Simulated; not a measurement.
# Molecular dynamics of Li$_{4}$Mn$_{3}$O$_{8}$

The input (input.yaml):

```yaml
accuracy: low
crystal:
  lattice:
    - [2.932099, 1.692848, 5.192466]
    - [-2.932099, 1.692848, 5.192466]
    - [0.0, -3.385697, 5.192466]
  atoms:
    - { symbol: Li, position: [-0.07704279, 0.01273743, 0.06629809] }
    - { symbol: Li, position: [0.24623341, 0.41048736, 1.4224464] }
    - { symbol: Li, position: [0.51363609, 0.49608016, 0.50432487] }
    - { symbol: Li, position: [-0.43722029, 0.82643718, 0.57171216] }
    - { symbol: Mn, position: [0.04734, -0.00961382, 0.46474354], spin: 3.5 }
    - { symbol: Mn, position: [0.52048778, 0.01276302, -0.0319411], spin: 3.5 }
    - { symbol: Mn, position: [0.02406335, 0.49849636, -0.02161338], spin: 3.5 }
    - { symbol: O, position: [0.81630275, 0.75287531, 0.71422485] }
    - { symbol: O, position: [0.27243348, 0.26791336, 0.76851825] }
    - { symbol: O, position: [0.81055946, 0.21668411, 0.25172591] }
    - { symbol: O, position: [0.26302045, 0.79031366, 0.2225964] }
    - { symbol: O, position: [0.27830182, 0.20281365, 0.21188107] }
    - { symbol: O, position: [0.74125363, 0.74987811, 0.18274707] }
    - { symbol: O, position: [0.25044394, 0.69540327, 0.78422736] }
    - { symbol: O, position: [0.79627205, 0.2118706, 0.70716401] }
magnetization:
  spin_polarized: true
basis:
  ecutwfc: 420.0
kpoints:
  mp_grid: { grid: [2, 2, 2] }
hamiltonian:
  xc: pbe
scf:
  occupations: { method: fermi_dirac, width: 0.05 }
  lower_state_search: "off"
md:
  timestep: 1
  n_steps: 240
  ensemble: nve
  temperature: 1950.0
  initial_velocities: maxwell_boltzmann
  seed: 310941
```

Command:

```bash
$ dft run input.yaml --threads 1 --pin off --max-ram 3072MiB --backend cpu --events-out ev --progress --plain --runs-dir out
```

It goes on from the last frame of an earlier run, with new velocities.

Output, in part (step lines):

```
md step     0: t =     0.00 fs  T =  1950.0 K  F+E_penalty+E_count = -17061.44302315 eV  E_kin = 3.528798 eV  conserved = -17057.91422518 eV  (19 SCF iters)
md step     1: t =     1.00 fs  T =  1880.9 K  F+E_penalty+E_count = -17061.31782487 eV  E_kin = 3.403791 eV  conserved = -17057.91403355 eV  (11 SCF iters)
md step     2: t =     2.00 fs  T =  1802.5 K  F+E_penalty+E_count = -17061.17572559 eV  E_kin = 3.261894 eV  conserved = -17057.91383153 eV  (11 SCF iters)
md step     3: t =     3.00 fs  T =  1716.6 K  F+E_penalty+E_count = -17061.02002367 eV  E_kin = 3.106412 eV  conserved = -17057.91361162 eV  (11 SCF iters)
md step     4: t =     4.00 fs  T =  1625.2 K  F+E_penalty+E_count = -17060.85435068 eV  E_kin = 2.940985 eV  conserved = -17057.91336542 eV  (11 SCF iters)
md step     5: t =     5.00 fs  T =  1530.5 K  F+E_penalty+E_count = -17060.68277572 eV  E_kin = 2.769689 eV  conserved = -17057.91308670 eV  (11 SCF iters)
md step     6: t =     6.00 fs  T =  1435.1 K  F+E_penalty+E_count = -17060.50987350 eV  E_kin = 2.597099 eV  conserved = -17057.91277431 eV  (12 SCF iters)
md step     7: t =     7.00 fs  T =  1341.9 K  F+E_penalty+E_count = -17060.34070956 eV  E_kin = 2.428274 eV  conserved = -17057.91243555 eV  (12 SCF iters)
[... lines left out ...]
md step   240: t =   240.00 fs  T =  1830.8 K  F+E_penalty+E_count = -17061.22735598 eV  E_kin = 3.313096 eV  conserved = -17057.91426000 eV  (11 SCF iters)
```

The steps, from the saved trajectory:

| time (fs) | T (K) | potential energy less start (eV) | conserved less start (meV/atom) |
| --- | --- | --- | --- |
| 0.0 | 1950 | 0.000 | 0.00 |
| 8.0 | 1254 | 1.262 | 0.14 |
| 16.0 | 999 | 1.723 | 0.16 |
| 24.0 | 1360 | 1.069 | 0.07 |
| 32.0 | 1669 | 0.507 | -0.04 |
| 40.0 | 1319 | 1.143 | 0.09 |
| 48.0 | 1334 | 1.116 | 0.08 |
| 56.0 | 1672 | 0.504 | 0.01 |
| 64.0 | 1478 | 0.855 | 0.12 |
| 72.0 | 1298 | 1.182 | 0.07 |
| 80.0 | 1075 | 1.586 | 0.17 |
| 88.0 | 1450 | 0.906 | 0.08 |
| 96.0 | 1915 | 0.062 | -0.07 |
| 104.0 | 1391 | 1.013 | 0.11 |
| 112.0 | 975 | 1.767 | 0.16 |
| 120.0 | 1186 | 1.385 | 0.12 |
| 128.0 | 1566 | 0.695 | 0.03 |
| 136.0 | 1556 | 0.714 | 0.07 |
| 144.0 | 1370 | 1.050 | 0.07 |
| 152.0 | 1372 | 1.048 | 0.14 |
| 160.0 | 1699 | 0.453 | 0.00 |
| 168.0 | 1506 | 0.805 | 0.11 |
| 176.0 | 1360 | 1.069 | 0.15 |
| 184.0 | 1550 | 0.724 | 0.04 |
| 192.0 | 1326 | 1.131 | 0.11 |
| 200.0 | 1160 | 1.431 | 0.12 |
| 208.0 | 1248 | 1.272 | 0.10 |
| 216.0 | 1279 | 1.214 | 0.06 |
| 224.0 | 1178 | 1.399 | 0.16 |
| 232.0 | 1557 | 0.712 | 0.07 |
| 240.0 | 1831 | 0.216 | 0.00 |

All steps were run. The conserved energy stayed within 0.23 meV per atom of its start (net change -0.0023 meV per atom), so the integration is sound. A run of 0.24 ps of so small a system gives no equilibrium averages. No Hubbard correction was used and the magnetic state wasn't searched. Limits of this set-up: coarse k mesh, low accuracy level.

Mean squared displacements from the first frame to the last, about the centre of mass: Li 1.31 Å², Mn 0.03 Å², O 0.11 Å².

Last frame:

```xyz
15
Lattice="2.9321 1.6928 5.1925 -2.9321 1.6928 5.1925 0.0000 -3.3857 5.1925" Properties=species:S:1:pos:R:3
Li 0.082 0.079 0.180
Li 1.032 -3.815 10.201
Li 0.166 0.220 7.089
Li -2.525 -1.507 4.580
Mn -0.009 -1.567 2.656
Mn 1.544 0.910 2.693
Mn -1.363 1.021 2.461
O -0.009 0.022 11.865
O 0.126 -1.663 6.764
O 1.763 1.092 6.706
O -1.609 1.024 6.934
O 0.056 0.057 3.613
O -0.093 1.866 9.095
O -1.760 -0.671 8.912
O 1.476 -0.799 8.916
```

Run time: 23 min on 1 thread of Intel(R) Xeon(R) 6975P-C (Granite Rapids), on a shared host, peak memory 0.61 GiB.
